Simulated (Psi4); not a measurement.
# IBr (iodine monobromide): HF/def2-TZVP (core potential)

Aim: the energy change on altering one bond length of IBr (iodine monobromide) at HF/def2-TZVP (core potential), from 2 runs. 

The results are computed with Psi4 1.11.

11 further runs of the same task are left out: 10 that didn't finish, 1 set aside as unsound or not needed.

**What was measured.**

From NIST CCCBDB, for the gas: dipole moment 0.74 D.

The runs below are set against these values where they give the same quantity.

**1. The system as given**

The species is IBr (2 atoms), meant as a singlet with charge 0. SMILES: `BrI`. The shape is that of a PBE0-D4/def2-TZVP optimisation.

Bond lengths: Br1–I2 2.464 Å.

**2. Energy and gradient at HF/def2-TZVP (core potential)**

The input, input.in:

```
memory 2.2 GB

molecule {
  0 1
  Br     0.00000000     0.00000000    -0.00546131
  I      0.00000000     0.00000000     4.65035143
  units bohr
  symmetry c1
  no_reorient
  no_com
}

set {
  basis def2-TZVP
  puream true
  e_convergence 1e-09
  d_convergence 1e-08
  scf_type pk
}

result, w = gradient("scf", return_wfn=True)
oeprop(w, "WIBERG_LOWDIN_INDICES", "MULLIKEN_CHARGES", "MAYER_INDICES", title="SCF")
```

On the command line:

```bash
$ psi4 -n 1 input.in input.out
```

input.out:

```text
Psi4 1.11 release

gradient() will perform analytic gradient computation.

   => Loading Basis Set <=

    Name: DEF2-TZVP
    Role: ORBITAL
    Keyword: BASIS

    !!!  WARNING: ECP capability is in beta. Please check occupations closely.  !!!

         ---------------------------------------------------------
                                   SCF
                              RHF Reference
                        1 Threads,   2098 MiB Core
         ---------------------------------------------------------

  ==> Geometry <==

    Molecular point group: c1
    Full point group: C_inf_v

    Geometry (in Bohr), charge = 0, multiplicity = 1:

       Center              X                  Y                   Z               Mass
    ------------   -----------------  -----------------  -----------------  -----------------
         BR           0.000000000000     0.000000000000    -0.005461310000    78.918337600000
         I            0.000000000000     0.000000000000     4.650351430000   126.904471900000

  Running in c1 symmetry.

  Rotational constants: A = ************  B =      0.02194  C =      0.02194 [cm^-1]
  Rotational constants: A = ************  B =    657.60648  C =    657.60648 [MHz]
  Nuclear repulsion =  187.937111920871615

  Charge       = 0
  Multiplicity = 1
  Electrons    = 60
  Nalpha       = 30
  Nbeta        = 30

  ==> Algorithm <==

  SCF Algorithm Type is PK.
  DIIS enabled.
  MOM disabled.
  Fractional occupation disabled.
  Guess Type is SAD.
  Energy threshold   = 1.00e-09
  Density threshold  = 1.00e-08
  Integral threshold = 1.00e-12

  ==> Primary Basis <==

  Basis Set: DEF2-TZVP
    Blend: DEF2-TZVP
    Number of shells: 32
    Number of basis functions: 98
    Number of Cartesian functions: 114
    Spherical Harmonics?: true
    Max angular momentum: 3

  Core potential: DEF2-TZVP
    Number of shells: 4
    Number of ECP primitives: 29
    Number of ECP core electrons: 28
    Max angular momentum: 3

  ==> Integral Setup <==

  Using in-core PK algorithm.
   Calculation information:
      Number of atoms:                   2
      Number of AO shells:              32
      Number of primitives:             70
      Number of atomic orbitals:       114
      Number of basis functions:        98

      Integral cutoff                 1.00e-12
      Number of threads:                 1

  Performing in-core PK
  Using 23537052 doubles for integral storage.
  We computed 122511 shell quartets total.
  Whereas there are 139656 unique shell quartets.

  ==> DiskJK: Disk-Based J/K Matrices <==

    J tasked:                  Yes
    K tasked:                  Yes
    wK tasked:                  No
    Memory [MiB]:             1573
    Schwarz Cutoff:          1E-12

  Minimum eigenvalue in the overlap matrix is 5.3393676613E-03.
  Reciprocal condition number of the overlap matrix is 1.3732863445E-03.
    Using symmetric orthogonalization.

  ==> Pre-Iterations <==

  SCF Guess: Superposition of Atomic Densities via on-the-fly atomic UHF (no occupation information).

   -------------------------
    Irrep   Nso     Nmo
   -------------------------
     A         98      98
   -------------------------
    Total      98      98
   -------------------------

  ==> Iterations <==

                        Total Energy        Delta E     RMS |[F,P]|

   @RHF iter SAD: -2864.39546620791043   -2.86440e+03   0.00000e+00
   @RHF iter   1: -2868.83324674858250   -4.43778e+00   1.27260e-02 ADIIS/DIIS
   @RHF iter   2: -2869.02233924624989   -1.89092e-01   6.80806e-03 ADIIS/DIIS
   @RHF iter   3: -2869.08070287443797   -5.83636e-02   4.93858e-04 ADIIS/DIIS
   @RHF iter   4: -2869.08171760070672   -1.01473e-03   1.72253e-04 ADIIS/DIIS
   @RHF iter   5: -2869.08202240220999   -3.04802e-04   6.16982e-05 DIIS
   @RHF iter   6: -2869.08209850117646   -7.60990e-05   2.42127e-05 DIIS
   @RHF iter   7: -2869.08210722643253   -8.72526e-06   5.68002e-06 DIIS
   @RHF iter   8: -2869.08210763596480   -4.09532e-07   1.24925e-06 DIIS
   @RHF iter   9: -2869.08210765251488   -1.65501e-08   3.03430e-07 DIIS
   @RHF iter  10: -2869.08210765350668   -9.91804e-10   4.06380e-08 DIIS
   @RHF iter  11: -2869.08210765352533   -1.86446e-11   9.25984e-09 DIIS
  Energy and wave function converged.

  ==> Post-Iterations <==

    Orbital Energies [Eh]
    ---------------------

    Doubly Occupied:

       1A   -490.050892     2A    -65.192606     3A    -58.548155
       4A    -58.546146     5A    -58.546146     6A     -9.865372
       7A     -7.778800     8A     -7.478405     9A     -7.469517
      10A     -7.469517    11A     -5.636270    12A     -5.621800
      13A     -5.621800    14A     -3.221321    15A     -3.217225
      16A     -3.217225    17A     -3.206070    18A     -3.206070
      19A     -2.332309    20A     -2.326011    21A     -2.326011
      22A     -2.310094    23A     -2.310094    24A     -1.047386
      25A     -0.877263    26A     -0.502538    27A     -0.475385
      28A     -0.475385    29A     -0.377519    30A     -0.377519

    Virtual:

      31A     -0.006113    32A      0.233577    33A      0.259592
      34A      0.259592    35A      0.285631    36A      0.316151
      37A      0.316151    38A      0.326365    39A      0.326365
      40A      0.380190    41A      0.380190    42A      0.418953
      43A      0.466954    44A      0.466954    45A      0.535001
      46A      0.604012    47A      0.604012    48A      0.607472
      49A      1.026741    50A      1.087065    51A      1.087065
      52A      1.104905    53A      1.104905    54A      1.107832
      55A      1.107832    56A      1.157842    57A      1.360506
      58A      1.360506    59A      1.507804    60A      1.574126
      61A      1.574126    62A      1.598188    63A      1.604198
      64A      1.604198    65A      1.625208    66A      1.625208
      67A      1.667107    68A      1.667107    69A      1.698535
      70A      1.801590    71A      1.801590    72A      1.802515
      73A      1.802515    74A      1.882721    75A      1.882721
      76A      1.917760    77A      1.950924    78A      1.950924
      79A      2.403602    80A      3.444045    81A      3.444045
      82A      3.452240    83A      3.452240    84A      3.515407
      85A      3.515407    86A      3.692036    87A      4.420110
      88A      4.420110    89A      4.454376    90A      4.454376
      91A      4.477704    92A      4.571157    93A      7.940741
      94A     35.153673    95A     35.153673    96A     35.259838
      97A     43.282593    98A    118.598538

    Final Occupation by Irrep:
              A
    DOCC [    30 ]
    NA   [    30 ]
    NB   [    30 ]

  @RHF Final Energy: -2869.08210765352533

   => Energetics <=

    Nuclear Repulsion Energy =            187.9371119208716152
    One-Electron Energy =               -4474.7767431082957046
    Two-Electron Energy =                1417.7575235338988477
    Total Energy =                      -2869.0821076535248721

Computation Completed

Properties will be evaluated at   0.000000,   0.000000,   0.000000 [a0]

Properties computed using the SCF density matrix

 Multipole Moments:

 ------------------------------------------------------------------------------------
     Multipole            Electronic (a.u.)      Nuclear  (a.u.)        Total (a.u.)
 ------------------------------------------------------------------------------------

 L = 1.  Multiply by 2.5417464519 to convert [e a0] to [Debye]
 Dipole X            :         -0.0000002            0.0000000           -0.0000002
 Dipole Y            :          0.0000000            0.0000000            0.0000000
 Dipole Z            :       -115.7329388          116.0676399            0.3347011
 Magnitude           :                                                    0.3347011

 ------------------------------------------------------------------------------------

	total time  =          4 seconds =       0.07 minutes

         ------------------------------------------------------------
                                   SCF GRAD
         ------------------------------------------------------------

  ==> Geometry <==

    Molecular point group: c1
    Full point group: C_inf_v

    Geometry (in Bohr), charge = 0, multiplicity = 1:

       Center              X                  Y                   Z               Mass
    ------------   -----------------  -----------------  -----------------  -----------------
         BR           0.000000000000     0.000000000000    -0.005461310000    78.918337600000
         I            0.000000000000     0.000000000000     4.650351430000   126.904471900000

  Nuclear repulsion =  187.937111920871615

  ==> Basis Set <==

  Basis Set: DEF2-TZVP
    Blend: DEF2-TZVP
    Number of shells: 32
    Number of basis functions: 98
    Number of Cartesian functions: 114
    Spherical Harmonics?: true
    Max angular momentum: 3

  Core potential: DEF2-TZVP
    Number of shells: 4
    Number of ECP primitives: 29
    Number of ECP core electrons: 28
    Max angular momentum: 3

  ==> DirectJKGrad: Integral-Direct SCF Gradients <==

    Gradient:                    1
    J tasked:                  Yes
    K tasked:                  Yes
    wK tasked:                  No
    Integrals threads:           1
    Schwarz Cutoff:          1E-12

  -Total Gradient:
     Atom            X                  Y                   Z
    ------   -----------------  -----------------  -----------------
       1       -0.000000010372     0.000000000709     0.000136842564
       2        0.000000010372    -0.000000000709    -0.000136842564

	total time  =          9 seconds =       0.15 minutes

Properties will be evaluated at   0.000000,   0.000000,   0.000000 [a0]

Properties computed using the SCF density matrix

  Mulliken Charges: (a.u.)
   Center  Symbol    Alpha    Beta     Spin     Total
       1    BR    17.57279 17.57279  0.00000 -0.14557
       2     I    12.42721 12.42721  0.00000  0.14557

   Total alpha = 30.00000, Total beta = 30.00000, Total charge =  0.00000

  Mayer Bond Indices:

  Irrep: 1 Size: 2 x 2

                 1                   2

    1     0.00000000000000     1.03905585630373
    2     1.03905585630373     0.00000000000000

  Atomic Valences:

 #  #
 Irrep: 1
      1:    1.039055856303730
      2:    1.039055856303730

  Wiberg Bond Indices using Orthogonal Lowdin Orbitals:

  Irrep: 1 Size: 2 x 2

                 1                   2

    1     0.00000000000000     1.62652598625652
    2     1.62652598625652     0.00000000000000

  Atomic Valences:

 #  #
 Irrep: 1
      1:    1.626525986256516
      2:    1.626525986256516

    Psi4 run time: 0:00:13.32
```

Wall time 14 s (1 thread of Intel Xeon 6975P-C (Granite Rapids), shared host); peak memory 0.42 GiB.

[end of part 1 of 2]
